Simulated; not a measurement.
# CH₄GaNO: one molecule under many settings

How do the results and run time of CH₄GaNO respond when the settings are drawn wide?

Computed with an electronic-structure code, Gaussian basis. Level: the settings change from run to run.

## 1. The molecule

The geometry comes from an earlier relaxation with PBE0-D4 in a triple-zeta def2 set; it is a stationary point, not always the lowest conformer.

SMILES `N=[C](O)[GaH2]`, 8 atoms, charge 0, spin multiplicity 1.

Atoms are counted from 1 here; the program's logs count them from 0.

Bond lengths: N1–C2 1.268 Å, N1–H5 1.015 Å, C2–O3 1.348 Å, C2–Ga4 1.998 Å, O3–H6 0.972 Å, Ga4–H7 1.569 Å, Ga4–H8 1.562 Å. Angles: C2–N1–H5 111.6°, N1–C2–O3 118.8°, N1–C2–Ga4 126.1°, O3–C2–Ga4 115.1°, C2–O3–H6 106.6°, C2–Ga4–H7 113.8°, C2–Ga4–H8 122.4°, H7–Ga4–H8 123.8°.

## 2. r2SCAN50/def2-mTZVP

Set apart from the defaults: a point charge of -1.00 e beside it, relativity set to scalar.

Input file in.yaml:

```yaml
crystal:
  periodic: [false, false, false]
  atoms:
    - {symbol: N, position_ang: [0.188800, 1.472726, -0.593802]}
    - {symbol: C, position_ang: [0.221604, 0.476545, 0.189874]}
    - {symbol: O, position_ang: [0.777084, 0.626450, 1.408728]}
    - {symbol: Ga, position_ang: [-0.485712, -1.351344, -0.199834]}
    - {symbol: H, position_ang: [-0.250661, 1.238721, -1.478763]}
    - {symbol: H, position_ang: [1.075494, 1.549357, 1.466300]}
    - {symbol: H, position_ang: [-1.116568, -1.494621, -1.628904]}
    - {symbol: H, position_ang: [-0.410031, -2.517825, 0.836390]}
basis:
  gaussian: {orbitals: def2-mTZVP, point_charges: [{charge: -1.00, position_ang: [5.399, -0.573, -0.745]}]}
hamiltonian: {xc: {name: r2SCAN50}, pseudopotentials: {relativity: scalar}}
output: {forces: true}
```

The run is started by

```bash
> dft run in.yaml --threads 2 --pin off --events-out ev --progress --plain --max-ram 4352MiB
```

The program printed, shortened:

```text
Functional definition: r2SCAN50
  name "r2SCAN50"
  cite "Bursch, Neugebauer, Ehlert & Grimme, J. Chem. Phys. 156, 134105 (2022) doi:10.1063/5.0086040"
  cite "Furness, Kaplan, Ning, Perdew & Sun, J. Phys. Chem. Lett. 11, 8208 (2020) doi:10.1021/acs.jpclett.0c02405"
  cite "Furness, Kaplan, Ning, Perdew & Sun, J. Phys. Chem. Lett. 11, 9248 (2020) doi:10.1021/acs.jpclett.0c03077"
  parent r2scan
[...]
1017 factors; integrals over basis functions are off by at most 1.1e-3 eV
[...]
mean field -57424.90265140 eV, -2110.3262484420 hartree, gradient 1.3e-5 eV, S^2 0.000000; 0 other end points of the search recorded, 0 dependent functions left out
[...]
reference -57424.90265842 eV, -2110.3262486998 hartree; 28, 28 occupied and 82, 82 virtual orbitals, 1017 factors
Total energy: -57424.90265842 eV, -2110.3262486998 hartree
Relativity: scalar
Atom 0 at     0.188800     1.472726    -0.593802 Å, force    -0.269832    -0.633860     0.298039 eV/Å
Atom 1 at     0.221604     0.476545     0.189874 Å, force     0.104504     0.437242    -0.092801 eV/Å
Atom 2 at     0.777084     0.626450     1.408728 Å, force    -0.292366     0.476183    -0.466586 eV/Å
Atom 3 at    -0.485712    -1.351344    -0.199834 Å, force     0.385692     0.105513     0.000924 eV/Å
Atom 4 at    -0.250661     1.238721    -1.478763 Å, force     0.207348     0.010510     0.317846 eV/Å
Atom 5 at     1.075494     1.549357     1.466300 Å, force    -0.028286    -0.580066    -0.106842 eV/Å
Atom 6 at    -1.116568    -1.494621    -1.628904 Å, force     0.027245     0.005171     0.243245 eV/Å
Atom 7 at    -0.410031    -2.517825     0.836390 Å, force    -0.102744     0.212547    -0.185262 eV/Å
Dipole moment:     0.032162    -0.234088    -0.090479 e Å
```

It took 4.5 s on 2 threads of Arm Neoverse V1, shared host.

Largest force 0.751 eV/Å, dipole 1.22 D.

## 3. rPW86-PBE/STO-3G

Set apart from the defaults: rVV10 dispersion, the search for lower states set to off.

in.yaml: that of step 2 with these lines changed.

```diff
@@ -12,4 +12,4 @@
 basis:
-  gaussian: {orbitals: def2-mTZVP, point_charges: [{charge: -1.00, position_ang: [5.399, -0.573, -0.745]}]}
-hamiltonian: {xc: {name: r2SCAN50}, pseudopotentials: {relativity: scalar}}
-output: {forces: true}
+  gaussian: {orbitals: STO-3G}
+hamiltonian: {xc: {name: rPW86-PBE}, dispersion: rvv10}
+scf: {lower_state_search: off}
```

Launched as before.

The program printed, shortened:

```text
Functional definition: rPW86-PBE+rVV10
  name "rPW86-PBE+rVV10"
  cite "Murray, Lee & Langreth, J. Chem. Theory Comput. 5, 2754 (2009) doi:10.1021/ct900365q"
  cite "Perdew, Burke & Ernzerhof, Phys. Rev. Lett. 77, 3865 (1996) doi:10.1103/PhysRevLett.77.3865"
  cite "Vydrov & Van Voorhis, J. Chem. Phys. 133, 244103 (2010) doi:10.1063/1.3521275"
  cite "Sabatini, Gorni & de Gironcoli, Phys. Rev. B 87, 041108(R) (2013) doi:10.1103/PhysRevB.87.041108"
  parent "pbe"
[...]
447 factors; integrals over basis functions are off by at most 5.1e-5 eV
[...]
mean field -56361.75953439 eV, -2071.2564595161 hartree, gradient 2.2e-6 eV, S^2 0.000000; 0 other end points of the search recorded, 0 dependent functions left out
reference -56361.75960550 eV, -2071.2564621292 hartree; 28, 28 occupied and 9, 9 virtual orbitals, 447 factors
Total energy: -56361.75960550 eV, -2071.2564621292 hartree
Checks for a lower state left out: stability, starts, cluster_reference, orbital_swaps, neighbouring_geometries, increment
```

Wall time 4.5 s (2 threads of Arm Neoverse V1, shared host).

## 4. MP2/aug-pcseg-2

This run has unrestricted orbitals, relativity set to none, high accuracy.

in.yaml: that of step 3 with these lines changed.

```diff
@@ -12,4 +12,6 @@
 basis:
-  gaussian: {orbitals: STO-3G}
-hamiltonian: {xc: {name: rPW86-PBE}, dispersion: rvv10}
-scf: {lower_state_search: off}
+  gaussian: {orbitals: aug-pcseg-2}
+magnetization: {spin_polarized: true, initial_magnetization: 0}
+hamiltonian: {xc: {name: HF}, pseudopotentials: {relativity: none}}
+correlation: {method: mp2}
+accuracy: high
```

Same command.

The program printed, shortened:

```text
Functional definition: HF
  name "HF"
  cite "Fock, Z. Phys. 61, 126 (1930) doi:10.1007/BF01340294"
  parent pbe
[...]
4372 factors; integrals over basis functions are off by at most 4.2e-9 eV
[...]
mean field -56947.96490124 eV, -2092.7991094037 hartree, gradient 8.6e-9 eV, S^2 0.000000; 2 other end points of the search recorded, 0 dependent functions left out
12 core orbitals not correlated: weight in the atoms' cores, before any rotation towards them, 1.000 or more for the frozen orbitals, at most 0.000 for the correlated occupied ones
reference -56947.96490124 eV, -2092.7991094037 hartree; 16, 16 occupied and 261, 261 virtual orbitals, 4372 factors
second order -20.74125825 eV of doubles, -0.00000000 eV of singles
Total energy: -56968.70615949 eV, -2093.5613365854 hartree
```

Wall time 73 s (2 threads of Arm Neoverse V1, shared host); peak memory 2.7 GiB.

⟨S²⟩ 0.000.

## 5. PBE0-DH/def2-mTZVPP

This run has atoms shaken by 0.08 Å, the search for lower states set to full.

Input file in.yaml:

```yaml
crystal:
  periodic: [false, false, false]
  atoms:
    - {symbol: N, position_ang: [0.187549, 1.430440, -0.489329]}
    - {symbol: C, position_ang: [0.214183, 0.441347, 0.293040]}
    - {symbol: O, position_ang: [0.823996, 0.546864, 1.335676]}
    - {symbol: Ga, position_ang: [-0.479610, -1.290898, -0.351505]}
    - {symbol: H, position_ang: [-0.165066, 1.310296, -1.633589]}
    - {symbol: H, position_ang: [1.142784, 1.587188, 1.352604]}
    - {symbol: H, position_ang: [-1.130584, -1.349611, -1.678138]}
    - {symbol: H, position_ang: [-0.464726, -2.429569, 0.803954]}
basis:
  gaussian: {orbitals: def2-mTZVPP}
hamiltonian: {xc: {name: PBE0-DH}}
scf: {lower_state_search: full}
output: {forces: true}
```

The command is unchanged.

The program printed, shortened:

```text
Functional definition: PBE0-DH
  name "PBE0-DH"
  cite "Brémond & Adamo, J. Chem. Phys. 135, 024106 (2011) doi:10.1063/1.3604569"
  cite "Perdew, Burke & Ernzerhof, Phys. Rev. Lett. 77, 3865 (1996) doi:10.1103/PhysRevLett.77.3865"
[...]
1131 factors; integrals over basis functions are off by at most 1.2e-3 eV
[...]
mean field -56997.66865582 eV, -2094.6256886938 hartree, gradient 2.2e-6 eV, S^2 0.000000; 0 other end points of the search recorded, 0 dependent functions left out
12 core orbitals not correlated: weight in the atoms' cores, before any rotation towards them, 1.000 or more for the frozen orbitals, at most 0.000 for the correlated occupied ones
reference -56997.66867514 eV, -2094.6256894041 hartree; 16, 16 occupied and 95, 95 virtual orbitals, 1131 factors
second order -24.89897314 eV of doubles, -0.00000000 eV of singles
[...]
Total energy: -57000.78104679 eV, -2094.7400669523 hartree
Atom 0 at     0.187549     1.430440    -0.489329 Å, force    -1.008224     1.760437    -5.340473 eV/Å
Atom 1 at     0.214183     0.441347     0.293040 Å, force    -3.004962    -1.828105    -7.100004 eV/Å
Atom 2 at     0.823996     0.546864     1.335676 Å, force     4.212640     4.007394     7.053203 eV/Å
Atom 3 at    -0.479610    -1.290898    -0.351505 Å, force     0.141925    -0.728942     2.365111 eV/Å
Atom 4 at    -0.165066     1.310296    -1.633589 Å, force     0.956946    -0.060241     5.016810 eV/Å
Atom 5 at     1.142784     1.587188     1.352604 Å, force    -0.875204    -3.321891     0.029868 eV/Å
Atom 6 at    -1.130584    -1.349611    -1.678138 Å, force    -0.414113    -0.109971    -1.243806 eV/Å
Atom 7 at    -0.464726    -2.429569     0.803954 Å, force    -0.009007     0.281320    -0.780709 eV/Å
Dipole moment:    -0.007337    -0.158471    -0.174858 e Å
```

It took 8.5 s on 2 threads of Arm Neoverse V1, shared host.

Largest force 9.141 eV/Å, dipole 1.13 D.

## 6. CAM-B3LYP/6-31G

Options: multiplicity 3, the search for lower states set to off.

Input file in.yaml:

```yaml
crystal:
  periodic: [false, false, false]
  atoms:
    - {symbol: N, position_ang: [0.188800, 1.472726, -0.593802]}
    - {symbol: C, position_ang: [0.221604, 0.476545, 0.189874]}
    - {symbol: O, position_ang: [0.777084, 0.626450, 1.408728]}
    - {symbol: Ga, position_ang: [-0.485712, -1.351344, -0.199834]}
    - {symbol: H, position_ang: [-0.250661, 1.238721, -1.478763]}
    - {symbol: H, position_ang: [1.075494, 1.549357, 1.466300]}
    - {symbol: H, position_ang: [-1.116568, -1.494621, -1.628904]}
    - {symbol: H, position_ang: [-0.410031, -2.517825, 0.836390]}
basis:
  gaussian: {orbitals: 6-31G}
magnetization: {spin_polarized: true, initial_magnetization: 2}
hamiltonian: {xc: {name: CAM-B3LYP}}
scf: {lower_state_search: off}
output: {forces: true}
```

Launched as before.

The program printed, shortened:

```text
Functional definition: CAM-B3LYP
  name "CAM-B3LYP"
  cite "Yanai, Tew & Handy, Chem. Phys. Lett. 393, 51 (2004) doi:10.1016/j.cplett.2004.06.011"
  cite "Iikura, Tsuneda, Yanai & Hirao, J. Chem. Phys. 115, 3540 (2001) doi:10.1063/1.1383587"
  cite "Becke, Phys. Rev. A 38, 3098 (1988) doi:10.1103/PhysRevA.38.3098"
  cite "Lee, Yang & Parr, Phys. Rev. B 37, 785 (1988) doi:10.1103/PhysRevB.37.785"
  cite "Vosko, Wilk & Nusair, Can. J. Phys. 58, 1200 (1980) doi:10.1139/p80-159"
[...]
  # Exact exchange under (alpha + beta erf(omega r))/r, Becke's under what is left of 1/r.
[...]
712 factors; integrals over basis functions are off by at most 6.2e-4 eV
255 factors; integrals over basis functions are off by at most 9.9e-6 eV
[...]
mean field -57002.60510727 eV, -2094.8070999387 hartree, gradient 5.6e-6 eV, S^2 2.007097; 0 other end points of the search recorded, 0 dependent functions left out
[...]
Total energy: -57002.60523125 eV, -2094.8071044951 hartree
Atom 0 at     0.188800     1.472726    -0.593802 Å, force    -1.266548    -0.484379    -2.681892 eV/Å
Atom 1 at     0.221604     0.476545     0.189874 Å, force     0.438023    -1.398221     2.049022 eV/Å
Atom 2 at     0.777084     0.626450     1.408728 Å, force     0.319577    -0.325823     0.994178 eV/Å
Atom 3 at    -0.485712    -1.351344    -0.199834 Å, force    -0.297509    -0.386036    -0.434361 eV/Å
Atom 4 at    -0.250661     1.238721    -1.478763 Å, force     0.093134     1.478918    -0.832098 eV/Å
Atom 5 at     1.075494     1.549357     1.466300 Å, force     0.358402     0.263904     0.666730 eV/Å
Atom 6 at    -1.116568    -1.494621    -1.628904 Å, force     0.141025     0.325399     0.109348 eV/Å
Atom 7 at    -0.410031    -2.517825     0.836390 Å, force     0.213896     0.526239     0.129074 eV/Å
Dipole moment:     0.134636     0.647019    -0.139132 e Å
Checks for a lower state left out: stability, starts, cluster_reference, orbital_swaps, neighbouring_geometries, increment
```

Wall time 3.3 s (2 threads of Arm Neoverse V1, shared host).

Largest force 3.005 eV/Å, dipole 3.24 D, ⟨S²⟩ 2.007.

(Continued in part 2 of 2.)
